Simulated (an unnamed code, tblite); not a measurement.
**The cluster Zn₈S₇Cl₂: spin-state energies by level**

Aim: set other spin states of the cluster Zn₈S₇Cl₂ against its singlet, on many levels of theory.

The runs use the unnamed code, Gaussian basis; as each input shows.

Levels to be run: triplet, at the geometry of the singlet (GFN1-xTB, GFN2-xTB, PBE0-D4/def2-TZVP, PBE-D4/def2-TZVP); the singlet's energies come from earlier runs.

## Step 1: The geometry

The geometry is that of the singlet, from an earlier relaxation (r2SCAN-D4/def2-SVP).

17 atoms, charge 0, spin multiplicity 1.

Bond lengths: S1–Zn2 2.189 Å, S1–Zn3 2.203 Å, Zn2–S5 2.303 Å, Zn2–Cl16 2.495 Å, Zn3–S4 2.412 Å, Zn3–S11 2.325 Å, S4–Zn6 2.460 Å, S4–Zn7 2.298 Å, S4–Zn15 2.669 Å, S5–Zn6 2.318 Å, S5–Zn12 2.277 Å, Zn6–S9 2.353 Å, Zn6–Cl16 2.623 Å, Zn7–S8 2.216 Å, Zn7–Cl16 2.409 Å, S8–Zn10 2.153 Å, S9–Zn10 2.216 Å, S9–Zn15 2.346 Å and more. Angles: Zn2–S1–Zn3 78.0°, S1–Zn2–S5 141.9°, S1–Zn2–Cl16 118.9°, S5–Zn2–Cl16 94.2°, S1–Zn3–S4 112.2°, S1–Zn3–S11 141.8°, S4–Zn3–S11 98.8°, Zn3–S4–Zn6 106.8°, Zn3–S4–Zn7 113.7°, Zn3–S4–Zn15 129.1°, Zn6–S4–Zn7 80.6°, Zn6–S4–Zn15 71.6°, Zn7–S4–Zn15 116.0°, Zn2–S5–Zn6 79.2°, Zn2–S5–Zn12 94.5°, Zn6–S5–Zn12 81.1°, S4–Zn6–S5 107.1°, S4–Zn6–S9 96.5° and more.

## Step 2: Triplet at the fixed geometry, GFN1-xTB

Tight binding, by tblite at 300 K electronic temperature and without a spin-polarisation term:

```python
tblite.interface.Calculator('GFN1-xTB', numbers, positions, charge=0, uhf=2).singlepoint()
```

Energy -1119.9187 eV.

## Step 3: Triplet at the fixed geometry, GFN2-xTB

Tight binding, by tblite at 300 K electronic temperature and without a spin-polarisation term:

```python
tblite.interface.Calculator('GFN2-xTB', numbers, positions, charge=0, uhf=2).singlepoint()
```

Energy -1000.0722 eV.

## Step 4: Triplet at the fixed geometry, PBE0-D4/def2-TZVP

Input file in.yaml:

```yaml
crystal:
  periodic: [false, false, false]
  atoms:
    - {symbol: S, position_ang: [-0.292967, -3.356834, -2.100846]}
    - {symbol: Zn, position_ang: [-0.503118, -2.860908, 0.021224]}
    - {symbol: Zn, position_ang: [0.926777, -1.530204, -1.936406]}
    - {symbol: S, position_ang: [-0.283690, 0.285036, -0.907792]}
    - {symbol: S, position_ang: [0.719635, -2.192175, 1.854796]}
    - {symbol: Zn, position_ang: [-0.553493, -0.294011, 1.467746]}
    - {symbol: Zn, position_ang: [-2.558487, -0.035287, -0.856430]}
    - {symbol: S, position_ang: [-4.104078, 1.541946, -0.670359]}
    - {symbol: S, position_ang: [-0.945746, 1.895937, 2.234284]}
    - {symbol: Zn, position_ang: [-2.662299, 2.059497, 0.842451]}
    - {symbol: S, position_ang: [3.092467, -0.814386, -1.488070]}
    - {symbol: Zn, position_ang: [2.228910, -0.998011, 0.637856]}
    - {symbol: Zn, position_ang: [2.550095, 1.376715, -1.237143]}
    - {symbol: S, position_ang: [1.831781, 3.402372, -0.967851]}
    - {symbol: Zn, position_ang: [0.646739, 2.309993, 0.561925]}
    - {symbol: Cl, position_ang: [-2.610580, -1.780145, 0.804256]}
    - {symbol: Cl, position_ang: [2.518055, 0.990456, 1.740359]}
basis:
  gaussian: {orbitals: def2-TZVP, fitting: {mean_field: def2-universal-jkfit}}
magnetization: {spin_polarized: true, initial_magnetization: 2}
hamiltonian: {xc: pbe0, dispersion: d4}
scf: {omitted_lower_state_checks: [starts]}
output: {orbitals: {seedname: orbitals}}
```

On the command line:

```bash
$ dft run in.yaml --threads 2 --pin off --events-out ev --progress --plain --max-ram 32768MiB --backend cuda --devices 0, --max-vram 18GiB
```

The log of the run:

```text
Functional definition: PBE0
  name "PBE0"
  cite "Adamo & Barone, J. Chem. Phys. 110, 6158 (1999) doi:10.1063/1.478522"
  cite "Perdew, Burke & Ernzerhof, Phys. Rev. Lett. 77, 3865 (1996) doi:10.1103/PhysRevLett.77.3865"
  parent pbe
  parameter a = 0.25
  parameter kappa = 0.804
  parameter beta = 0.06672455060314922
  exchange = (1 - a)*pbe_x(kappa = kappa, mu = beta*pi^2/3) + a*exact_x
  correlation = pbe_c(beta = beta)
these checks for a lower state are left out or cut short: starts
3264 factors; integrals over basis functions are off by at most 3.1e-1 eV
mean field evaluation 1: about -488167.0078 eV, gradient 7.8e1 eV
mean field evaluation 2: about -488119.4864 eV, gradient 1.7e2 eV
mean field evaluation 4: about -488178.7347 eV, gradient 2.4e1 eV
mean field evaluation 8: about -488183.2214 eV, gradient 6.2e-1 eV
mean field evaluation 16: about -488183.2400 eV, gradient 1.9e-1 eV
mean field -488183.24037424 eV, -17940.4031812682 hartree, gradient 5.7e-6 eV, S^2 2.012261; 0 other end points of the search recorded, 0 dependent functions left out
reference -488183.24042657 eV, -17940.4031831912 hartree; 194, 192 occupied and 523, 525 virtual orbitals, 3264 factors
Total energy: -488185.01715106 eV, -17940.4684766121 hartree
Checks for a lower state left out: starts
```

Run time: 57 s. Hardware: 1 × H100 (card shared with other runs) with 2 threads of AMD EPYC 7R13, shared host; peak host memory 1.4 GiB.

HOMO -3.42 eV, LUMO -6.12 eV (over both spins; with the spin held, an empty level of the minority spin lies below the top filled one); ⟨S²⟩ 2.012 (pure: 2.00).

## Step 5: Triplet at the fixed geometry, PBE-D4/def2-TZVP

start.molden holds the orbitals of an earlier run on this state, given as this run's starting guess.

in.yaml, as its differences from that of step 4:

```diff
@@ -21,5 +21,5 @@
 basis:
-  gaussian: {orbitals: def2-TZVP, fitting: {mean_field: def2-universal-jkfit}}
+  gaussian: {orbitals: def2-TZVP, fitting: {mean_field: def2-universal-jkfit}, initial_orbitals: start.molden}
 magnetization: {spin_polarized: true, initial_magnetization: 2}
-hamiltonian: {xc: pbe0, dispersion: d4}
+hamiltonian: {xc: pbe, dispersion: d4}
 scf: {omitted_lower_state_checks: [starts]}
```

Launched as before.

The log of the run:

```text
Functional definition: PBE
  name "PBE"
  cite "Perdew, Burke & Ernzerhof, Phys. Rev. Lett. 77, 3865 (1996) doi:10.1103/PhysRevLett.77.3865"
  parent pbe
  parameter kappa = 0.804
  parameter beta = 0.06672455060314922
  exchange = pbe_x(kappa = kappa, mu = beta*pi^2/3)
  correlation = pbe_c(beta = beta)
these checks for a lower state are left out or cut short: starts
3264 factors; integrals over basis functions are off by at most 3.1e-1 eV
mean field evaluation 1: about -488170.6166 eV, gradient 2.2e1 eV
mean field evaluation 2: about -488171.5278 eV, gradient 1.1e0 eV
mean field evaluation 4: about -488171.5840 eV, gradient 5.6e-1 eV
mean field evaluation 8: about -488171.6308 eV, gradient 1.7e-2 eV
mean field evaluation 16: about -488171.6428 eV, gradient 1.7e-3 eV
mean field -488171.64276647 eV, -17939.9769770436 hartree, gradient 3.9e-6 eV, S^2 2.003760; 0 other end points of the search recorded, 0 dependent functions left out
reference -488171.64283570 eV, -17939.9769795877 hartree; 194, 192 occupied and 523, 525 virtual orbitals, 3264 factors
Total energy: -488173.61978763 eV, -17940.0496312313 hartree
Checks for a lower state left out: starts
```

Wall time 33 s (1 × H100 (card shared with other runs) with 2 threads of AMD EPYC 7R13, shared host); peak host memory 1.4 GiB.

HOMO -3.26 eV, LUMO -6.16 eV (over both spins; with the spin held, an empty level of the minority spin lies below the top filled one); ⟨S²⟩ 2.004 (pure: 2.00).

## Step 6: Triplet less singlet, vertical

The singlet's energies are those of its earlier runs, whose logs aren't repeated here.

```tsv
level	triplet less singlet, vertical (kcal/mol)	time
GFN1-xTB	+75.0	–
GFN2-xTB	+59.7	–
PBE-D4/def2-TZVP	+63.5	43 s
PBE0-D4/def2-TZVP	+82.2	72 s
```

Times add the two runs. Tight binding without a spin term can't rank spin states.

## Step 7: Summary of results

| quantity | value |
| --- | --- |
| triplet less singlet, vertical, functionals in def2-TZVP | +63.5 (PBE-D4) to +82.2 kcal/mol (PBE0-D4) |

In words: All functionals put the triplet above the singlet, over a spread of 18.7 kcal/mol. The checks for a lower triplet were left out, so another state of that spin may lie lower. These are electronic energies, without zero-point motion, entropy or surroundings.
